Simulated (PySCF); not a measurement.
**CsBr (SMILES [Br][Cs]): wB97X/def2-TZVPP (core potential)**

Aim: the vertical singlet–triplet gap of CsBr at wB97X/def2-TZVPP (core potential), from 2 runs. Input form: a Python script.

Program for the calculation: PySCF 2.14.0.

2 further runs of the same task are left out: 2 set aside as unsound or not needed.

## Step 1: The molecule

CsBr: 2 atoms, total charge 0, spin state singlet. As SMILES, `[Br][Cs]`. The bond length is the measured one.

Bond lengths: Br1–Cs2 3.072 Å.

## Step 2: The energy at wB97X/def2-TZVPP (core potential)

File mol.xyz:

```xyz
2

Br     0.000000     0.000000     0.000000
Cs     0.000000     0.000000     3.072251
```

File input.py:

```python
# CsBr
from pyscf import gto, dft

system = gto.M(
    atom='mol.xyz',
    verbose=4,
    basis='def2-tzvpp',
    ecp={'Cs': 'def2-svp'},
    spin=0,
    max_memory=1860,
)

mf = dft.RKS(system, xc='wb97x')
mf.grids.level = 5
mf.conv_tol = 1e-10
mf.kernel()
if not mf.converged:
    mf = mf.newton().run(mf.mo_coeff, mf.mo_occ)

etot = mf.e_tot
print(f'total energy: {etot:.8f} hartree')
```

Launch:

```
$ OMP_NUM_THREADS=1 python input.py
```

The program printed:

```text
PySCF version 2.14.0

[INPUT] num. atoms = 2
[INPUT] num. electrons = 44
[INPUT] charge = 0
[INPUT] spin (= nelec alpha-beta = 2S) = 0
[INPUT] symmetry False subgroup None
[INPUT] Mole.unit = angstrom
[INPUT] Symbol           X                Y                Z      unit          X                Y                Z       unit  Magmom
[INPUT]  1 Br     0.000000000000   0.000000000000   0.000000000000 AA    0.000000000000   0.000000000000   0.000000000000 Bohr   0.0
[INPUT]  2 Cs     0.000000000000   0.000000000000   3.072251000000 AA    0.000000000000   0.000000000000   5.805712975921 Bohr   0.0

nuclear repulsion = 54.256902004361
number of shells = 28
number of NR pGTOs = 150
number of NR cGTOs = 84
basis = def2-tzvpp
ecp = {'Cs': 'def2-svp'}

******** <class 'pyscf.dft.rks.RKS'> ********
method = RKS
initial guess = minao
damping factor = 0
level_shift factor = 0
DIIS = <class 'pyscf.scf.diis.CDIIS'>
diis_start_cycle = 1
diis_space = 8
diis_damp = 0
SCF conv_tol = 1e-10
SCF conv_tol_grad = None
SCF max_cycles = 50
direct_scf = True
direct_scf_tol = 1e-13
XC library pyscf.dft.libxc version 7.0.0
    S. Lehtola, C. Steigemann, M. J.T. Oliveira, and M. A.L. Marques.,  SoftwareX 7, 1–5 (2018)
XC functionals = wb97x
radial grids:
    Treutler-Ahlrichs [JCP 102, 346 (1995); DOI:10.1063/1.469408] (M4) radial grids

becke partition: Becke, JCP 88, 2547 (1988); DOI:10.1063/1.454033
pruning grids: <function nwchem_prune>
grids dens level: 5
symmetrized grids: False
atomic radii adjust function: <function treutler_atomic_radii_adjust>
small_rho_cutoff = 0
Set gradient conv threshold to 1e-05
Initial guess from minao.
tot grids = 95192
init E= -2589.85038341477
  HOMO = -0.495434588448658  LUMO = -0.175511401486013  gap/eV = 8.70555
cycle= 1 E= -2594.39404734236  delta_E= -4.54  |g|= 0.406  |ddm|= 1.97
  HOMO = -0.22122069469461  LUMO = -0.00175363434521358  gap/eV = 5.97200
cycle= 2 E= -2594.42868001721  delta_E= -0.0346  |g|= 0.144  |ddm|= 0.753
  HOMO = -0.299202022362576  LUMO = 0.00085288032641273  gap/eV = 8.16491
cycle= 3 E= -2594.43403379694  delta_E= -0.00535  |g|= 0.0588  |ddm|= 0.217
  HOMO = -0.291988527596223  LUMO = 0.000268862079373378  gap/eV = 7.95273
cycle= 4 E= -2594.43444395143  delta_E= -0.00041  |g|= 0.0115  |ddm|= 0.0397
  HOMO = -0.293243591364788  LUMO = 0.000176734065494344  gap/eV = 7.98437
cycle= 5 E= -2594.43446216985  delta_E= -1.82e-05  |g|= 0.00159  |ddm|= 0.0138
  HOMO = -0.29353946176482  LUMO = 0.0002261211144301  gap/eV = 7.99377
cycle= 6 E= -2594.43446417726  delta_E= -2.01e-06  |g|= 0.000661  |ddm|= 0.00422
  HOMO = -0.293680681639913  LUMO = 0.000227531279122672  gap/eV = 7.99765
cycle= 7 E= -2594.43446448601  delta_E= -3.09e-07  |g|= 0.000153  |ddm|= 0.00178
  HOMO = -0.293640648621717  LUMO = 0.000214355444317249  gap/eV = 7.99620
cycle= 8 E= -2594.43446452593  delta_E= -3.99e-08  |g|= 2.82e-05  |ddm|= 0.000857
  HOMO = -0.293638840159573  LUMO = 0.000214536457917802  gap/eV = 7.99616
cycle= 9 E= -2594.43446452694  delta_E= -1.01e-09  |g|= 5.39e-06  |ddm|= 0.000157
  HOMO = -0.293638400372815  LUMO = 0.00021383040607148  gap/eV = 7.99613
cycle= 10 E= -2594.43446452696  delta_E= -2.64e-11  |g|= 1.35e-06  |ddm|= 2.09e-05
  HOMO = -0.293638268959787  LUMO = 0.000213785201495398  gap/eV = 7.99612
Extra cycle  E= -2594.43446452696  delta_E= 4.09e-12  |g|= 5.2e-07  |ddm|= 4.08e-06
converged SCF energy = -2594.43446452696
total energy: -2594.43446453 hartree
```

Wall time 11 s (1 thread of Arm Neoverse V2, shared host); peak memory 0.39 GiB.

## Step 3: The triplet

File input.py:

```python
from pyscf import gto, dft

mol = gto.Mole()
mol.atom = [
    ('Br', (0.000000, 0.000000, 0.000000)),
    ('Cs', (0.000000, 0.000000, 3.072251)),
]
mol.spin = 2
mol.verbose = 4
mol.max_memory = 1860
mol.ecp = {'Cs': 'def2-svp'}
mol.basis = 'def2-tzvpp'
mol.build()

mf = dft.UKS(mol, xc='wb97x')
mf.conv_tol = 1e-10
mf.grids.level = 5
mf.kernel()
if not mf.converged:
    mf = mf.newton().run(mf.mo_coeff, mf.mo_occ)

energy = mf.e_tot
print('E(%s) = %.9f' % ('WB97X', energy))
```

Launch:

```
$ OMP_NUM_THREADS=1 python input.py
```

The program printed:

```text
PySCF version 2.14.0

[INPUT] num. atoms = 2
[INPUT] num. electrons = 44
[INPUT] charge = 0
[INPUT] spin (= nelec alpha-beta = 2S) = 2
[INPUT] symmetry False subgroup None
[INPUT] Mole.unit = angstrom
[INPUT] Symbol           X                Y                Z      unit          X                Y                Z       unit  Magmom
[INPUT]  1 Br     0.000000000000   0.000000000000   0.000000000000 AA    0.000000000000   0.000000000000   0.000000000000 Bohr   0.0
[INPUT]  2 Cs     0.000000000000   0.000000000000   3.072251000000 AA    0.000000000000   0.000000000000   5.805712975921 Bohr   0.0

nuclear repulsion = 54.256902004361
number of shells = 28
number of NR pGTOs = 150
number of NR cGTOs = 84
basis = def2-tzvpp
ecp = {'Cs': 'def2-svp'}

******** <class 'pyscf.dft.uks.UKS'> ********
method = UKS
initial guess = minao
damping factor = 0
level_shift factor = 0
DIIS = <class 'pyscf.scf.diis.CDIIS'>
diis_start_cycle = 1
diis_space = 8
diis_damp = 0
SCF conv_tol = 1e-10
SCF conv_tol_grad = None
SCF max_cycles = 50
direct_scf = True
direct_scf_tol = 1e-13
number electrons alpha = 23  beta = 21
XC library pyscf.dft.libxc version 7.0.0
    S. Lehtola, C. Steigemann, M. J.T. Oliveira, and M. A.L. Marques.,  SoftwareX 7, 1–5 (2018)
XC functionals = wb97x
radial grids:
    Treutler-Ahlrichs [JCP 102, 346 (1995); DOI:10.1063/1.469408] (M4) radial grids

becke partition: Becke, JCP 88, 2547 (1988); DOI:10.1063/1.454033
pruning grids: <function nwchem_prune>
grids dens level: 5
symmetrized grids: False
atomic radii adjust function: <function treutler_atomic_radii_adjust>
small_rho_cutoff = 0
Set gradient conv threshold to 1e-05
tot grids = 95192
init E= -2589.85038341477
[... the frontier-level lines of each cycle are left out ...]



cycle= 1 E= -2594.22795343157  delta_E= -4.38  |g|= 0.305  |ddm|= 1.79


cycle= 2 E= -2594.25490454275  delta_E= -0.027  |g|= 0.162  |ddm|= 0.716


cycle= 3 E= -2594.25909878848  delta_E= -0.00419  |g|= 0.0295  |ddm|= 0.141


cycle= 4 E= -2594.25935495066  delta_E= -0.000256  |g|= 0.00438  |ddm|= 0.0949


cycle= 5 E= -2594.25939841586  delta_E= -4.35e-05  |g|= 0.00173  |ddm|= 0.0547


cycle= 6 E= -2594.25941123669  delta_E= -1.28e-05  |g|= 0.00062  |ddm|= 0.0351


cycle= 7 E= -2594.25941389746  delta_E= -2.66e-06  |g|= 0.00028  |ddm|= 0.0166


cycle= 8 E= -2594.25941452267  delta_E= -6.25e-07  |g|= 8.52e-05  |ddm|= 0.00914


cycle= 9 E= -2594.25941458792  delta_E= -6.53e-08  |g|= 3.96e-05  |ddm|= 0.00193


cycle= 10 E= -2594.25941460759  delta_E= -1.97e-08  |g|= 1.83e-05  |ddm|= 0.000464


cycle= 11 E= -2594.25941461209  delta_E= -4.51e-09  |g|= 6.11e-06  |ddm|= 0.00036


cycle= 12 E= -2594.25941461248  delta_E= -3.85e-10  |g|= 1.75e-06  |ddm|= 0.000132


cycle= 13 E= -2594.25941461249  delta_E= -1.64e-11  |g|= 4.87e-07  |ddm|= 1.06e-05


Extra cycle  E= -2594.25941461249  delta_E=    0  |g|= 2.81e-07  |ddm|= 2.96e-06
converged SCF energy = -2594.25941461249  <S^2> = 2.0032396  2S+1 = 3.002159
E(WB97X) = -2594.259414612
```

Wall time 20 s (1 thread of Arm Neoverse V2, shared host); peak memory 0.41 GiB.

## Step 4: What came out

Level: wB97X/def2-TZVPP (core potential).

```
                                        quantity           value
                           singlet: total energy  -2594.43446 Eh
                          singlet: dipole moment         11.17 D
                            singlet: HOMO energy        -7.99 eV
                            singlet: LUMO energy         0.01 eV
                          singlet: HOMO–LUMO gap         8.00 eV
                           triplet: total energy  -2594.25941 Eh
                          triplet: dipole moment          2.13 D
     triplet: HOMO energy (highest over α and β)        -3.36 eV
                                   triplet: ⟨S²⟩           2.003
vertical energy of the triplet above the singlet        4.763 eV
```

In words: At this shape the triplet lies 4.76 eV (460 kJ/mol) above the singlet.
